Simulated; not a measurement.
**ZrS: a line through an energy map**

Aim: follow the energy of ZrS (Fm-3m, No. 225; 2 atoms in the cell) along one coordinate, amplitude of mode 5 (240 cm⁻¹), with the other held at amplitude of mode 4 (240 cm⁻¹) = −0.180 Å.

The COD entry's cell or inner coordinates are ideal or old and differ from later refinements, so a difference from it is no clean test against experiment.

Program: an electronic-structure code. Level of theory: DFT PBE, scalar-relativistic, plane waves, PAW. These are calculated values, not measurements.

1 further run of the same task is left out (set aside as unsound or not needed).

## (1) The structure to begin with

It takes space group Fm-3m (No. 225, cubic). Conventional cell: a = 5.229 Å, b = 5.229 Å, c = 5.229 Å, α = 90.00°, β = 90.00°, γ = 90.00°. Zr (site symmetry m-3m) is surrounded by 6 S at 2.61 Å. Around S (site symmetry m-3m) lie 6 Zr at 2.61 Å.

Structure file:

```
CELL_PARAMETERS angstrom
0.00000 2.61426 2.61426
2.61426 0.00000 2.61426
2.61426 2.61426 0.00000
ATOMIC_POSITIONS crystal
Zr 0.00000 0.00000 0.00000
S 0.50000 0.50000 0.50000
```

This cell was relaxed beforehand with the same method: volume 17.87 Å³/atom, gap on the mesh none (metal).

## (2) Plan of the line

The energy is mapped over two normal modes frozen in (zone-centre modes of the cell shown).

First coordinate, amplitude of mode 4 (240 cm⁻¹), largest displacement: 11 values from −0.180 Å. Second coordinate, amplitude of mode 5 (240 cm⁻¹), largest displacement: 11 values from −0.180 Å.

Nothing else is relaxed (the cell and all other modes fixed). Energies count from the relaxed high-symmetry cell. Points are written as (first, second).

The modes come from a phonon run on the reference cell, made beforehand.

The patterns, per unit of each coordinate (Å):

```
atom      x1     y1     z1     x2      y2     z2
 Zr1  -0.351  0.000  0.000  0.000  -0.351  0.000
  S2   1.000  0.000  0.000  0.000   1.000  0.000
```

## (3) Grid point (−0.180 Å, −0.180 Å)

input.yaml

```yaml
crystal:
  lattice:
    - [0.0, 2.6142601006, 2.6142601006]
    - [2.6142601006, 0.0, 2.6142601006]
    - [2.6142601006, 2.6142601006, 0.0]
  atoms:
    - { symbol: Zr, position: [0.0, 0.0, 0.0241981898] }
    - { symbol: S, position: [0.5, 0.5, 0.4311468664] }
basis:
  ecutwfc: 420
kpoints:
  mp_grid: { grid: [14, 14, 14] }
hamiltonian:
  xc: pbe
scf:
  occupations: { method: gaussian, width: 0.15 }
output:
  forces: true
  stress: true
  eigenvalues: true
```

On the command line:

```sh
$ dft run input.yaml --threads 1 --pin off --max-ram 2048MiB --backend cpu --events-out ev --progress --plain --runs-dir out
```

Output, shortened:

```text
Warning: RAYON_NUM_THREADS=1 ignored (pool sized by the plan → 1); use --threads N
[...]
Pseudopotentials: kind: paw
Pseudopotential: Zr, paw, valence charge 12, recommended cutoff 420 eV (normal), Zr.paw
Pseudopotential: S, paw, valence charge 6, recommended cutoff 420 eV (normal), S.paw
Functional definition: PBE
[...]
Crystal: 2 atoms, lattice volume = 35.734 Å³
Basis set: ecut = 420 eV, 725 PW (Γ), exchange–correlation on 50×50×50 points (8 copies of the dense FFT grid, shifted against one another)
Bands: 13, of which v1, the nominal top of the filled ones, is band 9 counted from 1 (8 counted from 0)
Symmetry: 4 space group operations
Space group: Imm2 (ITA 44), of the structure as read, at distance tolerance 3.3e-5 Å
k-points: 428 of 2744 (time reversal used)
[...]
SCF iter   1: F=—  HF=-5088.334054 eV  |F-HF|=—  |Δ(HF+E_count)|=         —  Δρ=2.77e-3  dr2=1.79e-3  ethr=1.77e-3  ⟨swp⟩=5.1  Hψ=31607  notcnv=0
[...]
SCF iter   6: F=-5088.331330 eV  HF=-5088.331330 eV  |F-HF|=1.23e-9  |Δ(HF+E_count)|=   1.10e-8  Δρ=4.51e-6  dr2=7.09e-9  ethr=5.56e-10  ⟨swp⟩=4.1  Hψ=18184  notcnv=0
[...]
SCF converged after 6 iterations
Free energy (F): -5088.331330 eV
[...]
E sigma→0 (E₀):  -5088.324305 eV
Entropy (-TS):   -0.014050 eV (-7.025 meV/atom)
Fermi energy:    14.631761 eV
[...]
--- Forces (eV/Å), atoms counted from 1 ---
  atom   1  Zr    -1.75460625    -1.75460625     0.00000000
  atom   2  S      1.75461345     1.75461345     0.00000000
[...]
--- Stress (GPa, compression-positive) ---
       11.608536      -3.081243       0.000000
       -3.081243      11.608536       0.000000
        0.000000       0.000000      -1.793651
  P = ⅓ Tr σ = 7.1411 GPa (71.411 kbar)
--- Band table (eV; the first three rows and the last of 428) ---
  k-point 0: bands = ["-35.0718", "-13.1118", "-13.0880", "-13.0402", "-1.0965", "10.4104", "10.5001", "10.5887", "13.3715", "13.9484", "14.4544", "14.9282", "15.2439"]
[...]
```

It took 14 s on 1 thread of AMD EPYC 7R43 (Zen 3), shared host; peak memory 0.58 GiB.

Energy on the map's scale: 359 meV.

## (4) The run at (−0.180 Å, −0.144 Å)

input.yaml, as its differences from that of step 3:

```diff
@@ -6,4 +6,4 @@
   atoms:
-    - { symbol: Zr, position: [0.0, 0.0, 0.0241981898] }
-    - { symbol: S, position: [0.5, 0.5, 0.4311468664] }
+    - { symbol: Zr, position: [-0.002419819, 0.002419819, 0.0217783708] }
+    - { symbol: S, position: [0.5068853134, 0.4931146866, 0.4380321798] }
 basis:
```

On the command line:

```sh
$ dft run input.yaml --threads 1 --pin off --max-ram 2048MiB --backend cpu --events-out ev --progress --plain --runs-dir out
```

Output, shortened:

```text
Warning: RAYON_NUM_THREADS=1 ignored (pool sized by the plan → 1); use --threads N
[...]
[... 4 set-up lines as earlier in the session ...]
[...]
Crystal: 2 atoms, lattice volume = 35.734 Å³
Basis set: ecut = 420 eV, 725 PW (Γ), exchange–correlation on 50×50×50 points (8 copies of the dense FFT grid, shifted against one another)
Bands: 13, of which v1, the nominal top of the filled ones, is band 9 counted from 1 (8 counted from 0)
Symmetry: 2 space group operations
Space group: Cm (ITA 8), of the structure as read, at distance tolerance 3.3e-5 Å
k-points: 744 of 2744 (time reversal used)
[...]
SCF iter   1: F=—  HF=-5088.406869 eV  |F-HF|=—  |Δ(HF+E_count)|=         —  Δρ=2.56e-3  dr2=1.57e-3  ethr=1.77e-3  ⟨swp⟩=5.1  Hψ=54696  notcnv=0
[...]
SCF iter   6: F=-5088.404125 eV  HF=-5088.404125 eV  |F-HF|=9.56e-10  |Δ(HF+E_count)|=   1.44e-8  Δρ=4.45e-6  dr2=6.65e-9  ethr=5.10e-10  ⟨swp⟩=2.5  Hψ=34366  notcnv=0
[...]
SCF converged after 6 iterations
Free energy (F): -5088.404125 eV
[...]
E sigma→0 (E₀):  -5088.397333 eV
Entropy (-TS):   -0.013584 eV (-6.792 meV/atom)
Fermi energy:    14.657194 eV
[...]
--- Forces (eV/Å), atoms counted from 1 ---
  atom   1  Zr    -1.75513878    -1.25385898     0.00000000
  atom   2  S      1.75514928     1.25386508     0.00000000
[...]
--- Stress (GPa, compression-positive) ---
       12.119693      -2.426763       0.000000
       -2.426764       6.992010       0.000000
        0.000000       0.000000      -1.479634
  P = ⅓ Tr σ = 5.8774 GPa (58.774 kbar)
--- Band table (eV; the first three rows and the last of 744) ---
  k-point 0: bands = ["-35.0872", "-13.1181", "-13.0888", "-13.0579", "-1.0969", "10.5293", "10.6054", "10.6737", "13.3920", "13.9096", "14.2998", "14.7463", "15.0952"]
[...]
```

Wall time 26 s (1 thread of AMD EPYC 7R43 (Zen 3), shared host); peak memory 0.73 GiB.

That is 286 meV from the zero.

## (5) The run at (−0.180 Å, −0.108 Å)

input.yaml, as its differences from that of step 4:

```diff
@@ -6,4 +6,4 @@
   atoms:
-    - { symbol: Zr, position: [-0.002419819, 0.002419819, 0.0217783708] }
-    - { symbol: S, position: [0.5068853134, 0.4931146866, 0.4380321798] }
+    - { symbol: Zr, position: [-0.004839638, 0.004839638, 0.0193585518] }
+    - { symbol: S, position: [0.5137706267, 0.4862293733, 0.4449174931] }
 basis:
```

On the command line:

```sh
$ dft run input.yaml --threads 1 --pin off --max-ram 2048MiB --backend cpu --events-out ev --progress --plain --runs-dir out
```

Output, shortened:

```text
[...]
SCF converged after 6 iterations
Free energy (F): -5088.454918 eV
[...]
E sigma→0 (E₀):  -5088.448160 eV
Entropy (-TS):   -0.013515 eV (-6.758 meV/atom)
Fermi energy:    14.686480 eV
[...]
--- Forces (eV/Å), atoms counted from 1 ---
  atom   1  Zr    -1.74023175    -0.84552930     0.00000000
  atom   2  S      1.74024999     0.84553570     0.00000000
[...]
--- Stress (GPa, compression-positive) ---
       12.473850      -1.865751       0.000000
       -1.865751       3.492269       0.000000
        0.000000       0.000000      -1.202982
  P = ⅓ Tr σ = 4.9210 GPa (49.210 kbar)
--- Band table (eV; the first three rows and the last of 744) ---
  k-point 0: bands = ["-35.0994", "-13.1281", "-13.0871", "-13.0703", "-1.0978", "10.6266", "10.6961", "10.7421", "13.4236", "13.8889", "14.1618", "14.5526", "15.0021", "16.6451", "21.5530", "26.9247", "27.0670"]
[...]
```

It took 37 s on 1 thread of AMD EPYC 7R43 (Zen 3), shared host; peak memory 0.81 GiB.

On the map this point reads 235 meV.

## (6) Grid point (−0.180 Å, −0.072 Å)

input.yaml, as its differences from that of step 5:

```diff
@@ -6,4 +6,4 @@
   atoms:
-    - { symbol: Zr, position: [-0.004839638, 0.004839638, 0.0193585518] }
-    - { symbol: S, position: [0.5137706267, 0.4862293733, 0.4449174931] }
+    - { symbol: Zr, position: [-0.0072594569, 0.0072594569, 0.0169387328] }
+    - { symbol: S, position: [0.5206559401, 0.4793440599, 0.4518028065] }
 basis:
@@ -20 +20,5 @@
   eigenvalues: true
+  write_density: true
+  write_potential: true
+  elf: true
+  volumetric_format: npy
```

On the command line:

```sh
$ dft run input.yaml --threads 1 --pin off --max-ram 2048MiB --backend cpu --events-out ev --progress --plain --runs-dir out
```

Output:

```text
Warning: RAYON_NUM_THREADS=1 ignored (pool sized by the plan → 1); use --threads N
Engine: dft, x86_64-unknown-linux-gnu
[... 4 set-up lines as earlier in the session ...]
  parameter kappa = 0.804
  parameter beta = 0.06672455060314922
  exchange = pbe_x(kappa = kappa, mu = beta*pi^2/3)
  correlation = pbe_c(beta = beta)
Crystal: 2 atoms, lattice volume = 35.734 Å³
Basis set: ecut = 420 eV, 725 PW (Γ), exchange–correlation on 50×50×50 points (8 copies of the dense FFT grid, shifted against one another)
Bands: 13, of which v1, the nominal top of the filled ones, is band 9 counted from 1 (8 counted from 0)
[... 2 set-up lines as earlier in the session ...]
k-points: 744 of 2744 (time reversal used)
Non-local potential: Zr, projectors of the file, l = 0: 3, l = 1: 2, l = 2: 2, l = 3: 2
Non-local potential: S, projectors of the file, l = 0: 2, l = 1: 2, l = 2: 2
PAW form: soft (Blöchl's): semilocal exchange-correlation on the pseudo side does not see the compensation charge
PAW one-centre angular grid: Zr, 590 points (default); XC on 64 Gauss nodes
PAW one-centre angular grid: S, 110 points (default); XC on 64 Gauss nodes
Initial density: superposition of atomic densities (neutral atoms: chi_scale 0, normalization atom), corrected by the library's trained network
Initial wavefunctions: pseudopotential atomic-orbital guess
Functional: x = pbe(κ = 0.804, μ = 0.2195149727645171), c = pbe(β = 0.06672455060314922)
SCF iter   1: F=—  HF=-5088.489484 eV  |F-HF|=—  |Δ(HF+E_count)|=         —  Δρ=2.29e-3  dr2=1.06e-3  ethr=1.77e-3  ⟨swp⟩=5.6  Hψ=122773  notcnv=0
automatic band count: the SCF goes on with 17 bands, as 13 were too few: the levels above may hold too much charge
preconditioner: auto → Kerker (q_TF=auto, 2.434 Å⁻¹)  [metal: Δε(μ)=0.004 eV  Ē_g=11.589 eV  σ=0.150 eV  W_gap=0.01  n_scr=14 (ndim 8)  ℏωp=19.6 eV  f_vac=0.000  D(μ)=1.26/eV (n_scr^D=14)]
SCF iter   2: F=—  HF=-5088.487277 eV  |F-HF|=—  |Δ(HF+E_count)|=   2.21e-3  Δρ=1.38e-3  dr2=6.19e-4  ethr=5.91e-6  ⟨swp⟩=2.3  Hψ=23038  notcnv=0
SCF iter   3: F=—  HF=-5088.487329 eV  |F-HF|=—  |Δ(HF+E_count)|=   5.17e-5  Δρ=4.05e-4  dr2=3.98e-5  ethr=3.44e-6  ⟨swp⟩=2.4  Hψ=15077  notcnv=0
SCF iter   4: F=—  HF=-5088.487327 eV  |F-HF|=—  |Δ(HF+E_count)|=   1.64e-6  Δρ=1.49e-4  dr2=5.51e-6  ethr=2.21e-7  ⟨swp⟩=2.0  Hψ=13981  notcnv=0
SCF iter   5: F=—  HF=-5088.487328 eV  |F-HF|=—  |Δ(HF+E_count)|=   4.88e-8  Δρ=3.65e-5  dr2=3.91e-7  ethr=3.06e-8  ⟨swp⟩=1.9  Hψ=15887  notcnv=0
SCF iter   6: F=-5088.487327 eV  HF=-5088.487327 eV  |F-HF|=3.65e-9  |Δ(HF+E_count)|=   3.08e-8  Δρ=6.23e-6  dr2=1.26e-8  ethr=5.56e-10  ⟨swp⟩=11.0  Hψ=77152  notcnv=0
SCF 1 converged in 6 iterations: F = -5088.487327 eV  dr2 = 1.26e-8
SCF converged after 6 iterations
Free energy (F): -5088.487327 eV
Harris-Foulkes:  -5088.487327 eV  (|F-HF|=3.65e-9)
Internal energy: -5088.473035 eV  (E = F + TS)
E sigma→0 (E₀):  -5088.480181 eV
Entropy (-TS):   -0.014293 eV (-7.146 meV/atom)
Fermi energy:    14.706741 eV
--- Per-component energies (eV) ---
  E_band       = -69.030276
  E_kinetic    = 446.434718
  E_local      = -701.233759  (includes V_loc(G=0)·N_el)
  E_nonlocal   = 107.937423
  E_hartree    = 222.724629
  E_xc         = -261.512987
  E_vxc        = -282.205587  (∫ρ·V_xc dr)
  E_paw        = -3554.535375  (= ΣΔE_a)
  E_vpaw       = -85.410998  (= ΣTr[D̂ρ^β])
  E_aug_tail   = 0.000027  (compensation charges beyond the density's cutoff)
  E_ewald      = -1348.287710
  E_smearing   = -0.014293  (= −TS)
  E_closure    = -0.000000  (closes the sum)
  Σ components = -5088.487327   (vs F -5088.487327, Δ=0.00e0)
--- Forces (eV/Å), atoms counted from 1 ---
  atom   1  Zr    -1.73093257    -0.49843890     0.00000000
  atom   2  S      1.73093555     0.49843668     0.00000000
  max |Σ_I F_I| component: 2.98e-6 eV/Å
--- Stress (GPa, compression-positive) ---
       12.796181      -1.310114       0.000000
       -1.310114       1.000544       0.000000
        0.000000       0.000000      -1.007936
  P = ⅓ Tr σ = 4.2629 GPa (42.629 kbar)
--- Band table (eV; the first three rows and the last of 744) ---
  k-point 0: bands = ["-35.1084", "-13.1366", "-13.0861", "-13.0790", "-1.0985", "10.6977", "10.7687", "10.7920", "13.4618", "13.8912", "14.0460", "14.3762", "14.9448", "16.6645", "21.6189", "26.9343", "26.9984"]
  k-point 1: bands = ["-35.1070", "-13.1453", "-13.0958", "-13.0828", "-1.0335", "10.3015", "10.6057", "10.7655", "13.5257", "13.8205", "13.9658", "14.8383", "15.2814", "16.9903", "21.8303", "26.4929", "26.7265"]
  k-point 2: bands = ["-35.1032", "-13.1831", "-13.1143", "-13.0880", "-0.8474", "9.6146", "10.2076", "10.3945", "13.7290", "13.8934", "14.0735", "15.6954", "16.0323", "17.7923", "22.3331", "25.5455", "25.9597"]
  k-point 743: bands = ["-35.0718", "-13.3649", "-13.2564", "-13.1982", "-0.2310", "8.5013", "9.5383", "10.1954", "12.2520", "15.5758", "17.1804", "17.2251", "17.6842", "17.9879", "23.3870", "25.6512", "25.8911"]
```

It took 47 s on 1 thread of AMD EPYC 7R43 (Zen 3), shared host; peak memory 0.81 GiB.

The maps below are laid out on this run's own conventional cell (a, b, c = 5.229, 5.229, 3.697 Å).

Density in a lattice plane of the grid's cell (edges 5.23 and 5.23 Å, at 0.010 of the third edge), which holds Zr and S.

Ten even steps from '0' (0.13 e/Å³) to '9' (3.91 e/Å³):
```
999731112221122100001479
886410011222221100000247
332100000112211000000012
100000000001100000000000
000000000000000000000000
100000000000100000000001
211000000012332100000112
221100000247886410011222
122100001479999731112221
012100001499789841112210
122100001479999731112221
221100000247886410011222
211000000012332100000112
100000000000100000000001
000000000000000000000000
100000000001100000000000
332100000112211000000012
886410011222221100000247
999731112221122100001479
789841112210012100001499
```
Columns run along the first of these edges and rows up along the second, over one cell in 24 and 20 even steps from the bottom left corner. Atoms in the plane (fractional): Zr at (0.02, 0.00), Zr at (0.52, 0.50), S at (0.45, 0.00), S at (0.95, 0.50).

ELF in the same plane.

Values, 12 rows by 12 columns:
```
0.69 0.79 0.48 0.40 0.82 0.63 0.56 0.83 0.68 0.17 0.31 0.78
0.52 0.44 0.17 0.30 0.69 0.79 0.81 0.75 0.49 0.18 0.13 0.34
0.28 0.22 0.18 0.21 0.29 0.31 0.28 0.23 0.17 0.21 0.29 0.31
0.81 0.75 0.49 0.18 0.13 0.34 0.52 0.44 0.17 0.30 0.68 0.79
0.57 0.82 0.68 0.17 0.32 0.78 0.68 0.78 0.48 0.40 0.82 0.63
0.03 0.72 0.72 0.16 0.44 0.76 0.06 0.52 0.59 0.44 0.82 0.20
0.56 0.83 0.68 0.17 0.31 0.78 0.69 0.79 0.48 0.40 0.82 0.63
0.81 0.75 0.49 0.18 0.13 0.34 0.52 0.44 0.17 0.30 0.69 0.79
0.28 0.23 0.17 0.21 0.29 0.31 0.28 0.22 0.18 0.21 0.29 0.31
0.52 0.44 0.17 0.30 0.68 0.79 0.81 0.75 0.49 0.18 0.13 0.34
0.68 0.78 0.48 0.40 0.82 0.63 0.57 0.82 0.68 0.17 0.32 0.78
0.06 0.52 0.59 0.44 0.82 0.20 0.03 0.72 0.72 0.16 0.44 0.76
```
Columns run along the first of these edges and rows up along the second, over one cell in 12 and 12 even steps from the bottom left corner. Atoms in the plane (fractional): Zr at (0.02, 0.00), Zr at (0.52, 0.50), S at (0.45, 0.00), S at (0.95, 0.50).

Both are smooth fields of the valence electrons: close to the nuclei they are not physical.

The highest ELF values outside the cores: 0.85 in the shell around S, 0.9 Å from S.

That is 203 meV from the zero.

## (7) Grid point (−0.180 Å, −0.036 Å)

input.yaml

```yaml
crystal:
  lattice:
    - [0.0, 2.6142601006, 2.6142601006]
    - [2.6142601006, 0.0, 2.6142601006]
    - [2.6142601006, 2.6142601006, 0.0]
  atoms:
    - { symbol: Zr, position: [-0.0096792759, 0.0096792759, 0.0145189139] }
    - { symbol: S, position: [0.5275412534, 0.4724587466, 0.4586881198] }
basis:
  ecutwfc: 420
kpoints:
  mp_grid: { grid: [14, 14, 14] }
hamiltonian:
  xc: pbe
scf:
  occupations: { method: gaussian, width: 0.15 }
output:
  forces: true
  stress: true
  eigenvalues: true
```

On the command line:

```sh
$ dft run input.yaml --threads 1 --pin off --max-ram 2048MiB --backend cpu --events-out ev --progress --plain --runs-dir out
```

Output, shortened:

```text
[...]
SCF converged after 6 iterations
Free energy (F): -5088.504710 eV
[...]
E sigma→0 (E₀):  -5088.496648 eV
Entropy (-TS):   -0.016124 eV (-8.062 meV/atom)
Fermi energy:    14.716239 eV
[...]
--- Forces (eV/Å), atoms counted from 1 ---
  atom   1  Zr    -1.73088851    -0.22821130     0.00000000
  atom   2  S      1.73088794     0.22820858     0.00000000
[...]
--- Stress (GPa, compression-positive) ---
       13.036331      -0.684275       0.000000
       -0.684276      -0.454030       0.000000
        0.000000       0.000000      -0.926007
  P = ⅓ Tr σ = 3.8854 GPa (38.854 kbar)
--- Band table (eV; the first three rows and the last of 744) ---
  k-point 0: bands = ["-35.1141", "-13.1422", "-13.0857", "-13.0843", "-1.0989", "10.7403", "10.8163", "10.8224", "13.4968", "13.9144", "13.9638", "14.2411", "14.9130", "16.6765", "21.6592", "26.9400", "26.9559"]
[...]
```

Run time: 39 s. Hardware: 1 thread of AMD EPYC 7R43 (Zen 3), shared host; peak memory 0.82 GiB.

On the map this point reads 185 meV.

## (8) Grid point (−0.180 Å, 0.000 Å)

input.yaml, as its differences from that of step 7:

```diff
@@ -6,4 +6,4 @@
   atoms:
-    - { symbol: Zr, position: [-0.0096792759, 0.0096792759, 0.0145189139] }
-    - { symbol: S, position: [0.5275412534, 0.4724587466, 0.4586881198] }
+    - { symbol: Zr, position: [-0.0120990949, 0.0120990949, 0.0120990949] }
+    - { symbol: S, position: [0.5344265668, 0.4655734332, 0.4655734332] }
 basis:
```

On the command line:

```sh
$ dft run input.yaml --threads 1 --pin off --max-ram 2048MiB --backend cpu --events-out ev --progress --plain --runs-dir out
```

Output, shortened:

```text
Warning: RAYON_NUM_THREADS=1 ignored (pool sized by the plan → 1); use --threads N
[...]
[... 4 set-up lines as earlier in the session ...]
[...]
Crystal: 2 atoms, lattice volume = 35.734 Å³
Basis set: ecut = 420 eV, 725 PW (Γ), exchange–correlation on 50×50×50 points (8 copies of the dense FFT grid, shifted against one another)
Bands: 13, of which v1, the nominal top of the filled ones, is band 9 counted from 1 (8 counted from 0)
Symmetry: 8 space group operations
Space group: I4mm (ITA 107), of the structure as read, at distance tolerance 3.3e-5 Å
k-points: 244 of 2744 (time reversal used)
[...]
SCF iter   1: F=—  HF=-5088.512389 eV  |F-HF|=—  |Δ(HF+E_count)|=         —  Δρ=2.25e-3  dr2=1.00e-3  ethr=1.77e-3  ⟨swp⟩=5.6  Hψ=40131  notcnv=0
[...]
SCF iter   6: F=-5088.510214 eV  HF=-5088.510214 eV  |F-HF|=1.25e-8  |Δ(HF+E_count)|=   4.71e-8  Δρ=8.61e-6  dr2=2.53e-8  ethr=5.56e-10  ⟨swp⟩=7.2  Hψ=19134  notcnv=0
[...]
SCF converged after 6 iterations
Free energy (F): -5088.510214 eV
[...]
E sigma→0 (E₀):  -5088.501802 eV
Entropy (-TS):   -0.016824 eV (-8.412 meV/atom)
Fermi energy:    14.719857 eV
[...]
--- Forces (eV/Å), atoms counted from 1 ---
  atom   1  Zr    -1.72897325    -0.00000000     0.00000000
  atom   2  S      1.72896092    -0.00000000     0.00000000
[...]
--- Stress (GPa, compression-positive) ---
       13.108830       0.000000       0.000000
        0.000000      -0.912533       0.000000
        0.000000       0.000000      -0.912533
  P = ⅓ Tr σ = 3.7613 GPa (37.613 kbar)
--- Band table (eV; the first three rows and the last of 244) ---
  k-point 0: bands = ["-35.1160", "-13.1440", "-13.0859", "-13.0859", "-1.0991", "10.7545", "10.8327", "10.8327", "13.5120", "13.9329", "13.9329", "14.1840", "14.9027", "16.6805", "21.6727", "26.9418", "26.9418"]
[...]
```

Wall time 12 s (1 thread of AMD EPYC 7R43 (Zen 3), shared host); peak memory 0.47 GiB.

On the map this point reads 180 meV.

## (9) What came out

| amplitude of mode 5 (240 cm⁻¹), largest displacement (Å) | step | energy (meV) | slope (meV per Å) | pressure (GPa) | largest force on an atom (eV/Å) |
| --- | --- | --- | --- | --- | --- |
| −0.180 | 3 | 359 | −2371 | 7.14 | 2.48 |
| −0.144 | 4 | 286 | −1695 | 5.88 | 2.16 |
| −0.108 | 5 | 235 | −1143 | 4.92 | 1.94 |
| −0.072 | 6 | 203 | −674 | 4.26 | 1.80 |
| −0.036 | 7 | 185 | −308 | 3.88 | 1.75 |
| 0.000 | 8 | 180 | 0 | 3.76 | 1.73 |
| 0.036 | – | 185 | 308 | 3.88 | 1.75 |
| 0.072 | – | 203 | 674 | 4.26 | 1.80 |
| 0.108 | – | 235 | 1143 | 4.92 | 1.94 |
| 0.144 | – | 286 | 1695 | 5.88 | 2.16 |
| 0.180 | – | 359 | 2371 | 7.14 | 2.48 |

Energies count from the relaxed high-symmetry cell. Rows without a step come from runs not printed here or follow by symmetry. Slopes come from the forces (and the stress, where the cell changes), not from differences of energies.

**Reading.** The lowest point of the line is at 0.000 Å, 180 meV from the zero. A fit to energies and slopes at the lowest point and its two neighbours puts the minimum at 0.0000 Å, with a curvature of about 8400 meV per Å². The highest point computed, at −0.180 Å, lies 179 meV above the lowest. This is one cut through a surface in two coordinates; the map's lowest point lies off it.
